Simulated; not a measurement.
# TaRu: response to strain

TaRu is deformed so: zz strain of +2 %. What stress and forces result, by LAPW, PAW and all-electron datasets made for the crystal?

Computed with an electronic-structure code (DFT LDA, scalar-relativistic, unless a step's input says otherwise).

## Step 1: The system as given

The structure is tetragonal, space group P4/mmm (No. 123). Conventional cell: a = 3.053 Å, b = 3.053 Å, c = 3.389 Å, α = 90.00°, β = 90.00°, γ = 90.00°. Ta (site symmetry 4/mmm) is surrounded by 8 Ru at 2.74 Å and 4 Ta at 3.05 Å. Ru (site symmetry 4/mmm) has 8 Ta at 2.74 Å and 4 Ru at 3.05 Å as nearest neighbours.

Structure file:

```cif
data_structure
_symmetry_space_group_name_H-M 'P4/mmm'
_symmetry_Int_Tables_number 123
_cell_length_a 3.0530
_cell_length_b 3.0530
_cell_length_c 3.3890
_cell_angle_alpha 90.000
_cell_angle_beta 90.000
_cell_angle_gamma 90.000
_cell_volume 31.59
loop_
_atom_site_label
_atom_site_type_symbol
_atom_site_symmetry_multiplicity
_atom_site_Wyckoff_symbol
_atom_site_fract_x
_atom_site_fract_y
_atom_site_fract_z
_atom_site_occupancy
Ta1 Ta 1 d 0.50000 0.50000 0.50000 1
Ru1 Ru 1 a 0.00000 0.00000 0.00000 1
```

The file gives the conventional cell by its symmetry; the runs use the cell typed in the input.

Atoms are numbered in the order of the input: Ta1, Ru2.

## Step 2: The deformed structure

Space group P4/mmm before, P4/mmm after.

## Step 3: Full-potential LAPW

input.yaml

```yaml
crystal:
  lattice:
    - [3.053, 0.0, 0.0]
    - [0.0, 3.053, 0.0]
    - [0.0, 0.0, 3.45678]
  atoms:
    - { symbol: Ta, position: [0.5, 0.5, 0.5] }
    - { symbol: Ru, position: [0.0, 0.0, 0.0] }
kpoints:
  mp_grid: { grid: [11, 11, 10] }
  band_path:
    path:
      - [0.0, 0.0, 0.0]
      - [0.0, 0.5, 0.0]
      - [0.5, 0.5, 0.0]
      - [0.0, 0.0, 0.0]
      - [0.0, 0.0, 0.5]
      - [0.0, 0.5, 0.5]
      - [0.5, 0.5, 0.5]
      - [0.0, 0.0, 0.5]
      - [0.0, 0.5, 0.0]
    npoints: 5
scf:
  occupations: { method: fermi_dirac, width: 0.05 }
hamiltonian:
  xc: lda
  pseudopotentials: { kind: all_electron, lapw: { basis_error: 0.0005 } }
output:
  forces: true
  stress: true
  eigenvalues: true
```

Command:

```
> dft run input.yaml --threads 1 --pin off --max-ram 3072MiB --backend cpu --events-out ev --progress --plain --runs-dir out
```

Log:

```text
LAPW: plane waves up to 8.723 Å⁻¹, error target 5.0e-4 eV per atom; small_component_spin mean_spin; Ru in spheres of 1.348 Å, 32 of its electrons in bands, Dirac shells []; Ta in spheres of 1.417 Å, 43 of its electrons in bands, Dirac shells []
Engine: dft
Pseudopotentials: kind: all_electron
Pseudopotential: Ta, LAPW, valence charge 43, Koelling and Harmon's equation, gaussian nucleus
Pseudopotential: Ru, LAPW, valence charge 32, Koelling and Harmon's equation, gaussian nucleus
Functional definition: SPW92
  exchange = slater_x
  correlation = pw_c
Crystal: 2 atoms, lattice volume = 32.220 Å³
Basis set: ecut = 289.8972725511353 eV, 377 PW (Γ), exchange–correlation at level 2
Bands: 45, of which v1, the nominal top of the filled ones, is band 38 counted from 1 (37 counted from 0)
Symmetry: 16 space group operations
Space group: P4/mmm (ITA 123), of the structure as read, at distance tolerance 3.2e-5 Å
k-points: 126 of 1210
Non-local potential: Ta, projectors of the file, none
Non-local potential: Ru, projectors of the file, none
Initial density: superposition of atomic densities (chi_scale 0.1, normalization cell, long waves kept (reshape's long-wave potential 0.00 eV rms))
Initial wavefunctions: plane waves of lowest kinetic energy (no species holds an atomic orbital)
Functional: x = slater, c = lda
iter 1 solved again at ethr=1.19e-3 eV; its pass at ethr=1.00e-1 eV (dr2=8.90e-1 eV) is discarded
SCF iter   1: F=—  HF=-547496.044903 eV  |F-HF|=—  |Δ(HF+E_count)|=         —  Δρ=5.24e-2  dr2=8.91e-1  ethr=1.19e-3  ⟨swp⟩=2.1  Hψ=33815  notcnv=0
preconditioner: auto → Kerker (q_TF=auto, 3.141 Å⁻¹)  [metal: Δε(μ)=0.027 eV  Ē_g=20.907 eV  σ=0.050 eV  W_gap=0.13  n_scr=18 (ndim 8)  ℏωp=37.6 eV  f_vac=0.000  D(μ)=2.30/eV (n_scr^D=26)]
SCF iter   2: F=—  HF=-547496.312512 eV  |F-HF|=—  |Δ(HF+E_count)|=   2.68e-1  Δρ=7.64e-2  dr2=3.69e0  ethr=1.19e-3  ⟨swp⟩=2.5  Hψ=16957  notcnv=0  recentre
SCF iter   3: F=—  HF=-547495.169495 eV  |F-HF|=—  |Δ(HF+E_count)|=    1.14e0  Δρ=2.16e-2  dr2=9.40e-2  ethr=1.19e-3  ⟨swp⟩=2.0  Hψ=15624  notcnv=0
SCF iter   4: F=—  HF=-547495.047925 eV  |F-HF|=—  |Δ(HF+E_count)|=         —  Δρ=8.62e-3  dr2=3.79e-2  ethr=1.25e-4  ⟨swp⟩=2.0  Hψ=17623  notcnv=0
the basis was enlarged: its passes take 602.2 KiB over the memory plan, 1 of 1 planned eigensolver slots
SCF iter   5: F=—  HF=-547495.041080 eV  |F-HF|=—  |Δ(HF+E_count)|=   6.84e-3  Δρ=5.16e-3  dr2=9.20e-3  ethr=5.05e-5  ⟨swp⟩=2.0  Hψ=16448  notcnv=0
SCF iter   6: F=—  HF=-547495.043388 eV  |F-HF|=—  |Δ(HF+E_count)|=   2.31e-3  Δρ=3.01e-3  dr2=3.42e-3  ethr=1.23e-5  ⟨swp⟩=2.0  Hψ=16763  notcnv=0
SCF iter   7: F=—  HF=-547495.041920 eV  |F-HF|=—  |Δ(HF+E_count)|=   1.47e-3  Δρ=1.60e-3  dr2=1.39e-3  ethr=4.56e-6  ⟨swp⟩=2.0  Hψ=16742  notcnv=0
iter 8 solved again at ethr=4.09e-8 eV; its pass at ethr=1.86e-6 eV (dr2=3.07e-5 eV) is discarded
SCF iter   8: F=—  HF=-547495.041523 eV  |F-HF|=—  |Δ(HF+E_count)|=   3.97e-4  Δρ=4.40e-4  dr2=3.07e-5  ethr=4.09e-8  ⟨swp⟩=2.0  Hψ=28368  notcnv=0
SCF iter   9: F=—  HF=-547495.041489 eV  |F-HF|=—  |Δ(HF+E_count)|=   3.36e-5  Δρ=1.65e-4  dr2=5.51e-6  ethr=4.09e-8  ⟨swp⟩=2.0  Hψ=16769  notcnv=0
SCF iter  10: F=—  HF=-547495.041491 eV  |F-HF|=—  |Δ(HF+E_count)|=   1.75e-6  Δρ=1.09e-4  dr2=7.50e-6  ethr=7.34e-9  ⟨swp⟩=2.0  Hψ=16768  notcnv=0
SCF iter  11: F=—  HF=-547495.041489 eV  |F-HF|=—  |Δ(HF+E_count)|=   1.77e-6  Δρ=2.54e-5  dr2=3.97e-7  ethr=7.34e-9  ⟨swp⟩=2.0  Hψ=16768  notcnv=0
SCF iter  12: F=-547495.041489 eV  HF=-547495.041489 eV  |F-HF|=4.98e-8  |Δ(HF+E_count)|=   5.61e-8  Δρ=8.28e-6  dr2=4.12e-8  ethr=5.30e-10  ⟨swp⟩=2.0  Hψ=16768  notcnv=0
SCF 1 converged in 12 iterations: F = -547495.041489 eV  dr2 = 4.12e-8
NSCF: frozen V_eff on 41 k-points
SCF converged after 12 iterations
Free energy (F): -547495.041489 eV
Harris-Foulkes:  -547495.041489 eV  (|F-HF|=4.98e-8)
Internal energy: -547495.023282 eV  (E = F + TS)
E sigma→0 (E₀):  -547495.032386 eV
Entropy (-TS):   -0.018207 eV (-9.103 meV/atom)
Fermi energy:    24.929163 eV
--- Per-component energies (eV) ---
  E_band       = -9094.389013
  E_kinetic    = 601574.369865
  E_xc         = -11890.570753
  E_electrostatic = -1137178.822395  (all electrons and nuclei)
  E_smearing   = -0.018207  (= −TS)
  E_closure    = 0.000000  (closes the sum)
  E_atoms      = -547473.053281  (free atoms, spherical and without spin; not in F)
  Σ components = -547495.041489   (vs F -547495.041489, Δ=0.00e0)
  Basis errors (estimates in eV, not in F): energy 1.2e-4 per atom: plane waves 1.0e-4 (5.4e-5 summed), levels above the bands 1.1e-89, relativity 6.4e-9, radial functions 1.7e-5, core shells 2.9e-8; eigenvalues (radial functions only) 1.7e-6; not estimated: angular momenta, meshes, grids; target (lapw.basis_error) 5.0e-4; muffin-tin radii Ru 1.348 Å, Ta 1.417 Å
--- Forces (eV/Å), atoms counted from 1 ---
  atom   1  Ta    -0.00000000     0.00000000     0.00000000
  atom   2  Ru    -0.00000000    -0.00000000     0.00000000
  max |Σ_I F_I| component: 1.50e-29 eV/Å
--- Stress (GPa, compression-positive) ---
      -14.555424       0.000000       0.000000
        0.000000     -14.555424       0.000000
        0.000000       0.000000     -15.238078
  P = ⅓ Tr σ = -14.7830 GPa (-147.830 kbar)
--- Band table (eV; the first three rows and the last of 126) ---
  k-point 0: bands = ["-418.0811", "-418.0648", "-418.0648", "-369.8786", "-369.8772", "-369.8772", "-244.8441", "-244.8438", "-244.8160", "-244.8160", "-244.7913", "-191.9746", "-191.9624", "-191.9618", "-191.9526", "-191.9526", "-47.7072", "-43.3948", "-17.7676", "-17.7170", "-17.7170", "-9.8275", "-9.6737", "-9.6737", "4.7332", "4.7384", "4.7384", "4.7473", "4.7526", "4.7526", "4.7581", "16.4595", "19.3095", "19.5602", "22.7024", "22.7024", "23.6736", "25.2725", "26.7756", "29.1958", "29.3282", "29.3282", "31.0743", "34.3651", "34.3651"]
  k-point 1: bands = ["-418.0811", "-418.0648", "-418.0648", "-369.8786", "-369.8772", "-369.8772", "-244.8441", "-244.8438", "-244.8160", "-244.8160", "-244.7913", "-191.9746", "-191.9624", "-191.9618", "-191.9526", "-191.9526", "-47.7068", "-43.3948", "-17.7699", "-17.7161", "-17.7161", "-9.8435", "-9.6748", "-9.6748", "4.7322", "4.7386", "4.7386", "4.7469", "4.7527", "4.7527", "4.7579", "16.6441", "19.4314", "19.6514", "22.7380", "22.7380", "23.7226", "25.0597", "26.7256", "28.8413", "28.8413", "29.0925", "30.5359", "35.0574", "35.0574"]
  k-point 2: bands = ["-418.0811", "-418.0648", "-418.0648", "-369.8786", "-369.8772", "-369.8772", "-244.8441", "-244.8438", "-244.8160", "-244.8160", "-244.7913", "-191.9746", "-191.9624", "-191.9618", "-191.9526", "-191.9526", "-47.7058", "-43.3948", "-17.7758", "-17.7136", "-17.7136", "-9.8852", "-9.6775", "-9.6775", "4.7297", "4.7390", "4.7390", "4.7460", "4.7531", "4.7531", "4.7573", "17.1757", "19.7563", "19.9199", "22.8459", "22.8459", "23.8587", "24.4909", "26.5085", "27.8566", "27.8566", "28.8177", "29.3825", "36.6488", "36.6488"]
  k-point 125: bands = ["-418.0811", "-418.0648", "-418.0648", "-369.8786", "-369.8772", "-369.8772", "-244.8441", "-244.8438", "-244.8160", "-244.8160", "-244.7913", "-191.9746", "-191.9624", "-191.9618", "-191.9526", "-191.9526", "-47.6802", "-43.3513", "-17.8496", "-17.8487", "-17.7648", "-10.0713", "-10.0696", "-9.9008", "4.7320", "4.7320", "4.7375", "4.7474", "4.7491", "4.7492", "4.7685", "21.2315", "21.4970", "21.7085", "22.0104", "22.4806", "22.4928", "24.5914", "25.4135", "28.3870", "29.8177", "32.5756", "32.8636", "34.7393", "34.8512"]
```

Run time: 67 s. Hardware: 1 thread of Intel Xeon Platinum 8488C (Sapphire Rapids), shared host; peak memory 0.77 GiB.

In short: pressure -14.78 GPa; no gap.

## Step 4: PAW on the default files

input.yaml

```yaml
crystal:
  lattice:
    - [3.053, 0.0, 0.0]
    - [0.0, 3.053, 0.0]
    - [0.0, 0.0, 3.45678]
  atoms:
    - { symbol: Ta, position: [0.5, 0.5, 0.5] }
    - { symbol: Ru, position: [0.0, 0.0, 0.0] }
kpoints:
  mp_grid: { grid: [11, 11, 10] }
scf:
  occupations: { method: fermi_dirac, width: 0.05 }
hamiltonian:
  xc: lda
  pseudopotentials: { kind: paw }
output:
  forces: true
  stress: true
  eigenvalues: true
  efg: { contact_densities: true }
```

Command:

```
> dft run input.yaml --threads 1 --pin off --max-ram 3072MiB --backend cpu --events-out ev --progress --plain --runs-dir out
```

Log:

```text
Ru, Ta: output.efg is read without spin–orbit coupling, which moves field gradients at and beside such atoms by some per cent and up to a factor of two; PAW files take it under magnetization.noncollinear and magnetization.spin_orbit
[... 1 set-up line as earlier in the session ...]
Pseudopotentials: kind: paw
Pseudopotential: Ta, paw, valence charge 13, recommended cutoff 420 eV (normal)
Pseudopotential: Ru, paw, valence charge 16, recommended cutoff 420 eV (normal)
[... 3 set-up lines as earlier in the session ...]
Crystal: 2 atoms, lattice volume = 32.220 Å³
Basis set: ecut = 420 eV, 643 PW (Γ)
Bands: 19, of which v1, the nominal top of the filled ones, is band 15 counted from 1 (14 counted from 0)
[... 2 set-up lines as earlier in the session ...]
k-points: 126 of 1210
Non-local potential: Ta, projectors of the file, l = 0: 3, l = 1: 2, l = 2: 2, l = 3: 1
Non-local potential: Ru, projectors of the file, l = 0: 3, l = 1: 2, l = 2: 2, l = 3: 1
PAW form: soft (Blöchl's): semilocal exchange-correlation on the pseudo side does not see the compensation charge
PAW frozen core: Ta, regenerated for the run's functional, and the local potential with it (the file was generated under x = pbe(κ = 0.804, μ = 0.2195149727645171), c = pbe(β = 0.06672455060314922))
PAW frozen core: Ru, regenerated for the run's functional, and the local potential with it (the file was generated under x = pbe(κ = 0.804, μ = 0.2195149727645171), c = pbe(β = 0.06672455060314922))
PAW one-centre angular grid: Ta, 590 points (default); XC on 64 Gauss nodes
PAW one-centre angular grid: Ru, 590 points (default); XC on 64 Gauss nodes
Initial density: superposition of atomic densities (neutral atoms: chi_scale 0, normalization atom), corrected by the library's trained network
Initial wavefunctions: pseudopotential atomic-orbital guess
[... 1 set-up line as earlier in the session ...]
SCF iter   1: F=—  HF=-15441.376313 eV  |F-HF|=—  |Δ(HF+E_count)|=         —  Δρ=9.42e-3  dr2=3.26e-2  ethr=1.77e-3  ⟨swp⟩=5.6  Hψ=10181  notcnv=0
preconditioner: auto → none  [metal: Δε(μ)=0.019 eV  Ē_g=5.379 eV  σ=0.050 eV  W_gap=0.10  n_scr=6 (ndim 8)  ℏωp=23.6 eV  f_vac=0.000  D(μ)=2.35/eV (n_scr^D=26)  sad-step TF]
SCF iter   2: F=—  HF=-15441.375563 eV  |F-HF|=—  |Δ(HF+E_count)|=   7.50e-4  Δρ=5.98e-3  dr2=1.60e-2  ethr=1.13e-4  ⟨swp⟩=1.4  Hψ=3531  notcnv=0
SCF iter   3: F=—  HF=-15441.373925 eV  |F-HF|=—  |Δ(HF+E_count)|=   1.64e-3  Δρ=1.17e-3  dr2=4.64e-4  ethr=5.50e-5  ⟨swp⟩=1.2  Hψ=2427  notcnv=0
SCF iter   4: F=—  HF=-15441.373851 eV  |F-HF|=—  |Δ(HF+E_count)|=   7.46e-5  Δρ=3.25e-4  dr2=1.11e-5  ethr=1.60e-6  ⟨swp⟩=2.0  Hψ=4033  notcnv=0
SCF iter   5: F=—  HF=-15441.373853 eV  |F-HF|=—  |Δ(HF+E_count)|=   2.00e-6  Δρ=2.81e-5  dr2=1.68e-7  ethr=3.84e-8  ⟨swp⟩=2.0  Hψ=4175  notcnv=0
SCF iter   6: F=-15441.373853 eV  HF=-15441.373853 eV  |F-HF|=1.72e-8  |Δ(HF+E_count)|=   4.53e-9  Δρ=9.16e-6  dr2=2.28e-8  ethr=3.45e-10  ⟨swp⟩=5.3  Hψ=10004  notcnv=0
SCF 1 converged in 6 iterations: F = -15441.373853 eV  dr2 = 2.28e-8
SCF converged after 6 iterations
Free energy (F): -15441.373853 eV
Harris-Foulkes:  -15441.373853 eV  (|F-HF|=1.72e-8)
Internal energy: -15441.355666 eV  (E = F + TS)
E sigma→0 (E₀):  -15441.364759 eV
Entropy (-TS):   -0.018187 eV (-9.093 meV/atom)
Fermi energy:    20.532111 eV
--- Per-component energies (eV) ---
  E_band       = -192.995184
  E_kinetic    = 878.904627
  E_local      = -1966.771249  (includes V_loc(G=0)·N_el)
  E_nonlocal   = 368.214002
  E_hartree    = 655.754189
  E_xc         = -405.836912
  E_vxc        = -442.287904  (∫ρ·V_xc dr)
  E_paw        = -11489.967985  (= ΣΔE_a)
  E_vpaw       = -342.564219  (= ΣTr[D̂ρ^β])
  E_aug_tail   = -0.000085  (compensation charges beyond the density's cutoff)
  E_ewald      = -3482.482842
  E_core_change = 0.830588  (= ΣΔE_core)
  E_smearing   = -0.018187  (= −TS)
  E_closure    = -0.000000  (closes the sum)
  Σ components = -15441.373853   (vs F -15441.373853, Δ=0.00e0)
--- Forces (eV/Å), atoms counted from 1 ---
  atom   1  Ta     0.00000000     0.00000000     0.00000000
  atom   2  Ru    -0.00000000     0.00000000     0.00000000
  max |Σ_I F_I| component: 9.07e-30 eV/Å
--- Stress (GPa, compression-positive) ---
      -14.681349       0.000000       0.000000
        0.000000     -14.681349       0.000000
        0.000000       0.000000     -15.409346
  P = ⅓ Tr σ = -14.9240 GPa (-149.240 kbar)
--- PAW observables at the nuclei: V_zz in 10²¹ V/m², potentials from the cell's mean, atoms counted from 1 ---
  atom   1  Ta V_zz =    +1.827079   η = 0.0000   by run symmetry: allowed
            electrostatic potential = -14500.863455 V   contact ρ = 8123782.806515 e/Å³
  atom   2  Ru V_zz =    +1.881869   η = 0.0000   by run symmetry: allowed
            electrostatic potential = -6805.016534 V   contact ρ = 716486.108760 e/Å³
--- Band table (eV; the first three rows and the last of 126) ---
  k-point 0: bands = ["-52.1306", "-47.7994", "-22.1841", "-22.1337", "-22.1337", "-14.2255", "-14.0705", "-14.0705", "12.0646", "14.9140", "15.1648", "18.3067", "18.3067", "19.2777", "20.8748", "22.3770", "24.7973", "24.9292", "24.9292"]
  k-point 1: bands = ["-52.1302", "-47.7994", "-22.1863", "-22.1328", "-22.1328", "-14.2415", "-14.0716", "-14.0716", "12.2490", "15.0357", "15.2558", "18.3422", "18.3422", "19.3266", "20.6623", "22.3271", "24.4434", "24.4434", "24.6943"]
  k-point 2: bands = ["-52.1292", "-47.7994", "-22.1923", "-22.1304", "-22.1304", "-14.2831", "-14.0742", "-14.0742", "12.7799", "15.3602", "15.5240", "18.4498", "18.4498", "19.4624", "20.0940", "22.1101", "23.4602", "23.4602", "24.4204"]
  k-point 125: bands = ["-52.1033", "-47.7559", "-22.2664", "-22.2656", "-22.1818", "-14.4677", "-14.4660", "-14.2986", "16.8349", "17.0999", "17.3107", "17.6133", "18.0847", "18.0968", "20.1936", "21.0149", "23.9906", "25.4205", "28.1840"]
```

Run time: 5.4 s. Hardware: 1 thread of Intel Xeon Platinum 8488C (Sapphire Rapids), shared host; peak memory 0.48 GiB.

In short: pressure -14.92 GPa; no gap; Vzz Ta1 1.83 (η = 0.00), Ru2 1.88 (η = 0.00) (10²¹ V/m²).

(Continued in part 2 of 2.)
